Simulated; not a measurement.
**GaLiH (quartet): trial inputs and their diagnosis at angle Li2–Ga1–H3 = 158.0°**

3 inputs are run for GaLiH (quartet) as typed; the log has to tell whether the result can be used and what must change.

The runs use an electronic-structure code, Gaussian basis; the settings change from run to run.

26 further runs of the same task are left out: 14 for a known fault of the program, 8 that didn't finish, 4 set aside as unsound or not needed. Runs told in other sessions of the task aren't counted.

### 1 The geometry

The geometry derives from a PBE0/def2-TZVP stationary point (not a proven minimum). One angle is set to the value named; bond lengths are kept. No spin-orbit coupling is included. The filled d shell of Ga may be among the frozen orbitals whatever the setting's name suggests.

3 atoms, charge 0, spin multiplicity 4.

Atoms are counted from 1 here; the program's logs count them from 0.

Bond lengths: Ga1–Li2 2.347 Å, Ga1–H3 1.565 Å. Angles: Li2–Ga1–H3 158.0°.

### 2 Attempt 1

in.yaml

```yaml
crystal:
  periodic: [false, false, false]
  atoms:
    - {symbol: Ga, position_ang: [-0.248834, 0.000000, 0.255910]}
    - {symbol: Li, position_ang: [0.199033, 0.000000, -2.048165]}
    - {symbol: H, position_ang: [0.049801, 0.000000, 1.792255]}
basis:
  gaussian: {orbitals: STO-3G}
magnetization: {spin_polarized: false, initial_magnetization: 3}
correlation: {active_space: {window: {electrons: 11, orbitals: 8}}}
scf: {lower_state_search: light}
multiplicity: 3
output: {forces: true}
```

Launch:

```bash
$ dft run in.yaml --threads 1 --pin off --events-out ev --progress --plain --max-ram 2393MiB
```

The log of the run:

```text
Error: YAML parse error: error: line 12 column 1: unknown field `multiplicity`, expected one of crystal, accuracy, basis, kpoints, hamiltonian, magnetization, projection, total_charge, correlation, batch, efield, external_charges, scf, relax, neb, saddle, md, ramp, phonons, dielectric, real_time, elastic, magnetic_configurations, gw, evaluate, workflow, output, checkpoint, execution
  --> <input>:12:1
   |
10 | correlation: {active_space: {window: {electrons: 11, orbitals: 8}…
11 | scf: {lower_state_search: light}
12 | multiplicity: 3
   | ^ unknown field `multiplicity`, expected one of crystal, accuracy, basis, kpoints, hamiltonian, magnetization, projection, total_charge, correlation, batch, efield, external_charges, scf, relax, neb, saddle, md, ramp, phonons, dielectric, real_time, elastic, magnetic_configurations, gw, evaluate, workflow, output, checkpoint, execution
13 | output: {forces: true}
   |
```

It took 0.03 s on 1 thread of Intel Xeon at 2.60GHz, shared host.

What is wrong: The run was refused. The input holds a key that the program doesn't read here. To mend it, remove it or spell it as the reference does.

### 3 Attempt 2

in.yaml

```yaml
crystal:
  periodic: [false, false, false]
  atoms:
    - {symbol: Ga, position_ang: [-0.248834, 0.000000, 0.255910]}
    - {symbol: Li, position_ang: [0.199033, 0.000000, -2.048165]}
    - {symbol: H, position_ang: [0.049801, 0.000000, 1.792255]}
basis:
  gaussian: {orbitals: def2-SVP, point_charges: [{charge: 1.00, position_ang: [4.191, 0.230, -0.764]}]}
magnetization: {spin_polarized: false, initial_magnetization: 3}
correlation: {active_space: {window: {electrons: 5, orbitals: 5}, states: [{multiplicity: 4, irrep: Sigma, weights: [1]}]}}
```

Launched as before.

The log of the run:

```text
Functional definition: HF
  name "HF"
  cite "Fock, Z. Phys. 61, 126 (1930) doi:10.1007/BF01340294"
  parent pbe
  exchange = exact_x
  correlation = 0
790 factors; integrals over basis functions are off by at most 1.4e-7 eV
mean field evaluation 1: about -52542.4318 eV, gradient 6.4e0 eV
mean field evaluation 2: about -52542.4587 eV, gradient 6.4e0 eV
mean field evaluation 4: about -52543.3408 eV, gradient 2.0e0 eV
mean field evaluation 8: about -52543.4887 eV, gradient 2.4e-1 eV
mean field evaluation 16: about -52542.6739 eV, gradient 3.4e0 eV
mean field evaluation 32: about -52543.4885 eV, gradient 1.9e-1 eV
mean field -52543.48963271 eV, -1930.9376287455 hartree, gradient 2.4e-6 eV, S^2 3.750000; 3 other end points of the search recorded, 0 dependent functions left out
reference -52543.48963271 eV, -1930.9376287455 hartree; 19, 16 occupied and 27, 30 virtual orbitals, 790 factors
Error: the irrep Sigma is not accepted for these orbitals, which take A, or 1 to 1
```

It took 0.69 s on 1 thread of Intel Xeon at 2.60GHz, shared host.

Diagnosis: The run stopped with an error. The symmetry label isn't among those of the (sub)group in which the program labels its orbitals. To mend it, name an irrep that the log lists.

### 4 Attempt 3

in.yaml

```yaml
crystal:
  periodic: [false, false, false]
  atoms:
    - {symbol: Ga, position_ang: [-0.470222, 0.000000, 0.483593]}
    - {symbol: Li, position_ang: [0.376113, 0.000000, -3.870417]}
    - {symbol: H, position_ang: [0.094109, 0.000000, 3.386824]}
basis:
  gaussian: {orbitals: def2-TZVP}
magnetization: {spin_polarized: false, initial_magnetization: 3}
hamiltonian: {xc: hf, pseudopotentials: {relativity: none}}
output: {forces: true, orbitals: {seedname: orbitals}}
```

Launched as before.

The log of the run:

```text
Functional definition: HF
  name "HF"
  cite "Fock, Z. Phys. 61, 126 (1930) doi:10.1007/BF01340294"
  parent pbe
  exchange = exact_x
  correlation = 0
519 factors; integrals over basis functions are off by at most 4.7e-4 eV
mean field evaluation 1: about -52548.5911 eV, gradient 5.3e0 eV
mean field evaluation 2: about -52548.5939 eV, gradient 5.3e0 eV
mean field evaluation 4: about -52549.3468 eV, gradient 1.1e0 eV
mean field evaluation 8: about -52549.3483 eV, gradient 1.1e-3 eV
mean field evaluation 16: about -52549.2850 eV, gradient 4.1e0 eV
mean field evaluation 32: about -52549.3384 eV, gradient 1.7e-1 eV
mean field evaluation 64: about -52548.7070 eV, gradient 4.8e0 eV
mean field evaluation 96: about -52548.1202 eV, gradient 5.3e0 eV
mean field evaluation 128: about -52548.9485 eV, gradient 3.5e-1 eV
mean field -52549.34830577 eV, -1931.1529310095 hartree, gradient 5.0e-6 eV, S^2 3.750000; 4 other end points of the search recorded, 0 dependent functions left out
the calculation of the forces begins
reference -52549.34830577 eV, -1931.1529310095 hartree; 19, 16 occupied and 49, 52 virtual orbitals, 519 factors
Total energy: -52549.34830577 eV, -1931.1529310095 hartree
Atom 0 at    -0.470222     0.000000     0.483593 Å, force    -0.008225    -0.000000    -0.082700 eV/Å
Atom 1 at     0.376113     0.000000    -3.870417 Å, force    -0.004190    -0.000000     0.027022 eV/Å
Atom 2 at     0.094109     0.000000     3.386824 Å, force     0.012416     0.000000     0.055678 eV/Å
Dipole moment:     0.038272     0.000000    -0.163716 e Å
```

It took 2 s on 1 thread of Intel Xeon at 2.60GHz, shared host.

Diagnosis: The run converged, which proves nothing about the input. The coordinates are scaled by the bohr-ångström factor. The shortest distance is 2.96 Å, against 1.57 Å in the geometry of step 1. Its energy belongs to another geometry. To mend it, restore the coordinates in ångström.

### 5 How the runs ended

```
attempt                 level                ended                                                                                            cause    time
      1   CASSCF(11,8)/STO-3G              refused                                         the input holds a key that the program doesn't read here  0.03 s
      2  CASSCF(5,5)/def2-SVP  stopped by an error  the symmetry label isn't among those of the (sub)group in which the program labels its orbitals  0.69 s
      3   HF (ROHF)/def2-TZVP            converged                                           the coordinates are scaled by the bohr-ångström factor     2 s
```

1 refused, 1 stopped by an error, 1 converged. The input that converges on a wrong geometry or spin is the dangerous one: no error points at it, so geometry and ⟨S²⟩ have to be checked.
